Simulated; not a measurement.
# MnPt3: how settings move the results, part 3 of 4

The task, for MnPt3: sweep the SCF method.

DFT r2SCAN, scalar-relativistic, plane waves, PAW. Earlier steps stand in the parts before.

## (5) SCF method: direct-min

Contents of input.yaml:

```yaml
crystal:
  lattice:
    - [3.897, 0.0, 0.0]
    - [0.0, 3.897, 0.0]
    - [0.0, 0.0, 3.897]
  atoms:
    - { symbol: Mn, position: [0.0, 0.0, 0.0], spin: 4.44 }
    - { symbol: Pt, position: [0.0, 0.5, 0.5], spin: 0.21 }
    - { symbol: Pt, position: [0.5, 0.0, 0.5], spin: 0.21 }
    - { symbol: Pt, position: [0.5, 0.5, 0.0], spin: 0.21 }
basis:
  ecutwfc: 500
kpoints:
  mp_grid: { grid: [12, 12, 12] }
hamiltonian:
  xc: r2scan
scf:
  occupations: { method: gaussian, width: 0.1 }
  algorithm: direct_min
output:
  forces: true
  stress: true
  eigenvalues: true
  populations: true
magnetization:
  spin_polarized: true
```

The run is started by

```console
> dft run input.yaml --threads 1 --pin off --max-ram 2560MiB --backend cpu --events-out ev --progress --plain --runs-dir out
```

The program printed:

```text
Warning: RAYON_NUM_THREADS=1 ignored (pool sized by the plan → 1); use --threads N
Engine: dft, x86_64-unknown-linux-gnu
Pseudopotentials: kind: paw
Pseudopotential: Mn, paw, valence charge 15, recommended cutoff 500 eV (meta_gga), Mn.paw
Pseudopotential: Pt, paw, valence charge 18, recommended cutoff 500 eV (meta_gga), Pt.paw
Functional definition: r2SCAN
  parameter k0 = 0.174
  parameter k1 = 0.065
  parameter a1 = 4.9479
  exchange = r2scan_x(k0 = k0, k1 = k1, a1 = a1)
  correlation = r2scan_c
Crystal: 4 atoms, lattice volume = 59.182 Å³
Basis set: ecut = 500 eV, 1503 PW (Γ), exchange–correlation on 120×120×120 points (64 copies of the dense FFT grid, shifted against one another)
Bands: 45, of which v1, the nominal top of the filled ones, is band 35 counted from 1 (34 counted from 0)
Symmetry: 48 space group operations
Space group: Pm-3m (ITA 221), of the structure as read, at distance tolerance 3.9e-5 Å
Magnetic group: BNS 221.92 (UNI 1594), of the structure as read, at distance tolerance 3.9e-5 Å
k-points: 84 of 1728
Non-local potential: Mn, projectors of the file, l = 0: 3, l = 1: 2, l = 2: 3, l = 3: 1
Non-local potential: Pt, projectors of the file, l = 0: 3, l = 1: 2, l = 2: 2, l = 3: 1
PAW form: soft (Blöchl's): semilocal exchange-correlation on the pseudo side does not see the compensation charge
PAW frozen core: Mn, regenerated for the run's functional (the file was generated under x = pbe(κ = 0.804, μ = 0.2195149727645171), c = pbe(β = 0.06672455060314922))
PAW frozen core: Pt, regenerated for the run's functional (the file was generated under x = pbe(κ = 0.804, μ = 0.2195149727645171), c = pbe(β = 0.06672455060314922))
PAW one-centre angular grid: Mn, 590 points (default); XC on 160 Gauss nodes
PAW one-centre angular grid: Pt, 590 points (default); XC on 160 Gauss nodes
Initial density: superposition of atomic densities (chi_scale 0.1, normalization cell, long waves kept (reshape's long-wave potential 0.00 eV rms))
Starting moments: Σ|m| = 5.07 μB on 4 of 4 sites
Initial wavefunctions: pseudopotential atomic-orbital guess
Functional: x = r2scan, c = r2scan; τ floored in thin density (d = 2e-4 eV/Å³)
iter 1 solved again at ethr=1.92e-2 eV; its pass at ethr=1.00e-1 eV (dr2=1.32e1 eV) is discarded
SCF iter   1: F=—  HF=-41519.202636 eV  |F-HF|=—  |Δ(HF+E_count)|=         —  Δρ=8.03e-2 (↑8.03e-2 ↓7.86e-2)  dr2=1.90e1  dr2_τ=1.42e-1  dr2_m=6.03e-2  M=4.507 μB ∫|m|=4.636 μB  β_m=1.00  ethr=1.92e-2  ⟨swp⟩=3.2  Hψ=39625  notcnv=0
Mixer restart at iter 1: flushing history
eigensolver tolerance schedule calibrated: the retry pair's looser diagonalisation under-reported the residual by θ = 0.30 (0.42/decade); ethr = c·dr2/N_el runs at the constant in force after the calibration composes with the one it found (an armed cap, an earlier calibration), c = 5.7e-3
preconditioner: auto → Kerker (q_TF=auto, 2.799 Å⁻¹)  [metal: Δε(μ)=0.007 eV  Ē_g=9.757 eV  σ=0.100 eV  W_gap=0.04  n_scr=26 (ndim 8)  ℏωp=29.4 eV  f_vac=0.000  D(μ)=1.83/eV (n_scr^D=18)]
spin=Collinear: Kerker preconditioning applied to the charge; magnetization (m = ρ↑ − ρ↓) channel mixes plain (no charge-response kernel on spin).
SCF iter   2: F=—  HF=-41516.413087 eV  |F-HF|=—  |Δ(HF+E_count)|=    2.79e0  Δρ=3.43e-2 (↑3.28e-2 ↓3.43e-2)  dr2=4.06e0  dr2_τ=7.37e-2  dr2_m=6.27e-3  M=4.418 μB ∫|m|=4.733 μB  β_m=1.00  ethr=1.55e-3  ⟨swp⟩=4.5  Hψ=22011  notcnv=0  defer=20  κ⁻¹=1.0e0(r=1)
SCF iter   3: F=—  HF=-41516.544988 eV  |F-HF|=—  |Δ(HF+E_count)|=   1.32e-1  Δρ=1.92e-2 (↑1.69e-2 ↓1.92e-2)  dr2=1.28e0  dr2_τ=1.31e-2  dr2_m=3.13e-3  M=4.419 μB ∫|m|=4.819 μB  β_m=1.00  ethr=3.33e-4  ⟨swp⟩=4.4  Hψ=22439  notcnv=0  defer=18  κ⁻¹=4.0e-2(r=2)
SCF iter   4: F=—  HF=-41516.397955 eV  |F-HF|=—  |Δ(HF+E_count)|=   1.47e-1  Δρ=1.00e-2 (↑9.35e-3 ↓1.00e-2)  dr2=2.62e-1  dr2_τ=4.47e-3  dr2_m=4.39e-4  M=4.454 μB ∫|m|=4.873 μB  β_m=1.00  ethr=1.05e-4  ⟨swp⟩=4.1  Hψ=22960  notcnv=0  defer=9  κ⁻¹=5.6e-3(r=3)
SCF iter   5: F=—  HF=-41516.302143 eV  |F-HF|=—  |Δ(HF+E_count)|=         —  Δρ=9.60e-3 (↑8.05e-3 ↓9.60e-3)  dr2=1.30e-1  dr2_τ=1.73e-3  dr2_m=1.97e-3  M=4.559 μB ∫|m|=4.957 μB  β_m=1.00  ethr=2.15e-5  ⟨swp⟩=4.1  Hψ=25364  notcnv=0  defer=10
Mixer restart at iter 5: flushing history
SCF iter   6: F=—  HF=-41516.356330 eV  |F-HF|=—  |Δ(HF+E_count)|=   5.42e-2  Δρ=6.80e-3 (↑6.19e-3 ↓6.80e-3)  dr2=7.78e-2  dr2_τ=1.12e-3  dr2_m=2.32e-4  M=4.571 μB ∫|m|=4.973 μB  ethr=1.07e-5  ⟨swp⟩=3.1  Hψ=19972  notcnv=0  defer=3
Mixer restart at iter 6: flushing history
SCF iter   7: F=—  HF=-41516.430291 eV  |F-HF|=—  |Δ(HF+E_count)|=   7.40e-2  Δρ=4.95e-3 (↑4.95e-3 ↓2.67e-3)  dr2=2.28e-2  dr2_τ=9.45e-4  dr2_m=1.62e-3  M=4.557 μB ∫|m|=4.960 μB  ethr=6.38e-6  ⟨swp⟩=4.2  Hψ=25462  notcnv=0  defer=1
SCF iter   8: F=—  HF=-41516.424976 eV  |F-HF|=—  |Δ(HF+E_count)|=   5.31e-3  Δρ=1.30e-3 (↑1.30e-3 ↓7.65e-4)  dr2=1.86e-3  dr2_τ=2.92e-5  dr2_m=1.80e-4  M=4.563 μB ∫|m|=4.960 μB  ethr=1.87e-6  ⟨swp⟩=3.6  Hψ=20635  notcnv=0
SCF iter   9: F=—  HF=-41516.424458 eV  |F-HF|=—  |Δ(HF+E_count)|=   5.19e-4  Δρ=1.26e-4 (↑1.26e-4 ↓1.25e-4)  dr2=1.96e-5  dr2_τ=5.63e-7  dr2_m=5.65e-6  M=4.557 μB ∫|m|=4.952 μB  ethr=1.53e-7  ⟨swp⟩=3.1  Hψ=16722  notcnv=0  defer=2
iter 10 solved again at ethr=7.92e-12 eV; its pass at ethr=1.61e-9 eV (dr2=9.66e-8 eV) is discarded
SCF iter  10: F=—  HF=-41516.424458 eV  |F-HF|=—  |Δ(HF+E_count)|=   1.44e-8  Δρ=1.62e-5 (↑1.62e-5 ↓1.18e-5)  dr2=9.70e-8  dr2_τ=1.30e-8  dr2_m=7.85e-8  M=4.553 μB ∫|m|=4.947 μB  ethr=7.92e-12  ⟨swp⟩=3.7  Hψ=38387  notcnv=0
Mixer restart at iter 10: flushing history
SCF iter  11: F=—  HF=-41516.424458 eV  |F-HF|=—  |Δ(HF+E_count)|=   2.35e-7  Δρ=3.00e-6 (↑2.19e-6 ↓3.00e-6)  dr2=9.48e-9  dr2_τ=5.81e-10  dr2_m=9.90e-10  M=4.552 μB ∫|m|=4.946 μB  β_m=1.00  ethr=7.92e-12  ⟨swp⟩=4.5  Hψ=24242  notcnv=0
SCF iter  12: F=-41516.424458 eV  HF=-41516.424458 eV  |F-HF|=2.19e-9  |Δ(HF+E_count)|=   1.72e-9  Δρ=1.59e-6 (↑1.33e-6 ↓1.59e-6)  dr2=3.61e-9  dr2_τ=6.26e-11  dr2_m=2.61e-10  M=4.552 μB ∫|m|=4.945 μB  ethr=2.13e-12 (applied; sched 1.00e-12)  ⟨swp⟩=3.2  Hψ=18590  notcnv=0
SCF 1 converged in 12 iterations: F = -41516.424458 eV  dr2 = 3.61e-9
  Residual-converged pass: ⟨swp⟩=1.2  Hψ=7600  notcnv=0  max |occ|·‖R‖ = 6.6e-6 eV (tolerance 6.7e-6 eV)  dr2=3.61e-9  dr2_τ=6.26e-11  dr2_m=2.61e-10  dr2_onsite=4.65e-10  max |Δocc| = 5.3e-13
the search or the solves at the SCF's close seem to have found levels that the self-consistency loop had missed (the run counts 1). By its estimate they hold under 1e-12 electrons; where the run keeps them, the occupations were computed again with them
SCF converged after 12 iterations
Magnetization: 4.5519 μB (36.7760 up, 32.2240 down)
Absolute magnetization: 4.9490 μB (∫|ρ↑−ρ↓|, with the PAW one-centre terms)
Spin contamination: 0.2745 ħ² per cell (⟨S²⟩ above its minimum at these occupations)
Per-site moments (μB) at R_I (Å): [(4.03891284494755, 1.1366829895921402), (0.19406274151097663, 1.1366829895921402), (0.19406274151097624, 1.1366829895921402), (0.194062741510977, 1.1366829895921402)]
Free energy (F): -41516.424458 eV
Harris-Foulkes:  -41516.424458 eV  (|F-HF|=2.19e-9)
Internal energy: -41516.409283 eV  (E = F + TS)
E sigma→0 (E₀):  -41516.416871 eV
Entropy (-TS):   -0.015175 eV (-3.794 meV/atom)
Fermi energy:    21.323160 eV
--- Per-component energies (eV) ---
  E_band       = -699.723559
  E_kinetic    = 2216.667365
  E_local      = -6265.683055  (includes V_loc(G=0)·N_el)
  E_nonlocal   = 854.933688
  E_hartree    = 2404.712603
  E_xc         = -860.868254
  E_vxc        = -1175.749019  (∫ρ·V_xc dr)
  E_paw        = -29754.862770  (= ΣΔE_a)
  E_vpaw       = -1215.523272  (= ΣTr[D̂ρ^β])
  E_aug_tail   = 0.000481  (compensation charges beyond the density's cutoff)
  E_vtau       = 76.208994  (kinetic-family band-sum trace: ∫τ·v_τ [+ j·A + Jᵃ·Aᵃ] dr)
  E_ewald      = -10110.331814
  E_core_change = -0.977526  (= ΣΔE_core)
  E_smearing   = -0.015175  (= −TS)
  E_closure    = 0.000000  (closes the sum)
  Σ components = -41516.424458   (vs F -41516.424458, Δ=0.00e0)
--- Forces (eV/Å), atoms counted from 1 ---
  atom   1  Mn     0.00000000     0.00000000     0.00000000
  atom   2  Pt     0.00000000    -0.00000000     0.00000000
  atom   3  Pt     0.00000000    -0.00000000     0.00000000
  atom   4  Pt     0.00000000    -0.00000000     0.00000000
  max |Σ_I F_I| component: 7.99e-29 eV/Å
--- Stress (GPa, compression-positive) ---
        2.125405       0.000000       0.000000
        0.000000       2.125405       0.000000
        0.000000       0.000000       2.125405
  P = ⅓ Tr σ = 2.1254 GPa (21.254 kbar)
--- Band table (eV; the first three rows and the last of 168) ---
  k-point 0 ↑: bands = ["-79.2540", "-79.2125", "-79.2125", "-63.4374", "-33.0830", "-33.0830", "-33.0830", "-32.8196", "-32.8196", "-32.8196", "-32.7148", "-32.7148", "-32.7148", "-30.9072", "-30.9072", "-30.9072", "11.2838", "14.1037", "14.6260", "14.6260", "14.8437", "14.8437", "14.8437", "17.6479", "17.6479", "17.6479", "19.3003", "19.3003", "20.6680", "20.6680", "20.7376", "20.7376", "20.7376", "21.3417", "21.8639", "21.8639", "21.8639", "23.2582", "23.2582", "23.2582", "30.1138", "30.1138", "31.9357", "32.9426", "32.9426"]
  k-point 1 ↑: bands = ["-79.2534", "-79.2131", "-79.2125", "-63.4374", "-33.0794", "-33.0794", "-33.0770", "-32.8206", "-32.8206", "-32.8199", "-32.7211", "-32.7172", "-32.7172", "-30.9079", "-30.9075", "-30.9075", "11.3784", "14.1648", "14.6572", "14.6990", "14.8788", "14.8994", "14.8994", "17.5949", "17.6879", "17.6879", "19.2513", "19.3166", "20.5039", "20.5039", "20.5747", "20.6398", "20.7351", "21.2590", "21.4846", "21.4846", "21.8641", "22.7910", "23.8242", "23.8242", "30.0637", "30.3130", "32.0664", "32.9965", "32.9965"]
  k-point 2 ↑: bands = ["-79.2515", "-79.2150", "-79.2125", "-63.4374", "-33.0692", "-33.0692", "-33.0592", "-32.8238", "-32.8238", "-32.8206", "-32.7395", "-32.7239", "-32.7239", "-30.9098", "-30.9083", "-30.9083", "11.6572", "14.3390", "14.7432", "14.9112", "14.9818", "15.0658", "15.0658", "17.4432", "17.8072", "17.8072", "19.1101", "19.3632", "19.8640", "19.8640", "20.3079", "20.5445", "20.7285", "20.9789", "20.9789", "21.0333", "21.7133", "21.8648", "24.8504", "24.8504", "29.9241", "30.2358", "32.8862", "32.8862", "33.0841"]
  k-point 83 ↓: bands = ["-79.0552", "-79.0552", "-79.0552", "-57.7554", "-33.0110", "-32.7986", "-32.7986", "-32.7986", "-32.5386", "-32.5386", "-32.4750", "-32.4750", "-32.4750", "-25.2595", "-25.2595", "-25.2595", "14.4348", "14.4348", "14.4348", "14.5228", "17.4591", "17.4591", "17.4591", "18.4331", "18.4331", "18.4331", "19.2718", "19.2718", "20.9737", "20.9737", "20.9737", "21.0437", "21.7114", "21.7114", "21.7114", "23.9366", "23.9366", "23.9366", "24.5451", "24.5451", "27.8634", "27.8634", "27.8634", "30.5748", "36.8757"]
--- Löwdin populations: 4 sites ---
  site symbol       q [e]    m [muB]
     0     Mn     14.3470     4.1214
     1     Pt     18.0031     0.1813
     2     Pt     18.0031     0.1813
     3     Pt     18.0031     0.1813
  spilling = 0.009332 (of n_electrons = 69.000000)
```

Wall time 2.9 min (1 thread of AMD EPYC 9R45 (Zen 5), shared host); peak memory 1.7 GiB.

Result: -10379.1042 eV/atom at zero smearing, pressure 2.13 GPa and no gap on the mesh. Site moments in spheres: Mn +4.04, Pt +0.19 (×3) μB; cell moment 4.55 μB.

[end of part 3 of 4]
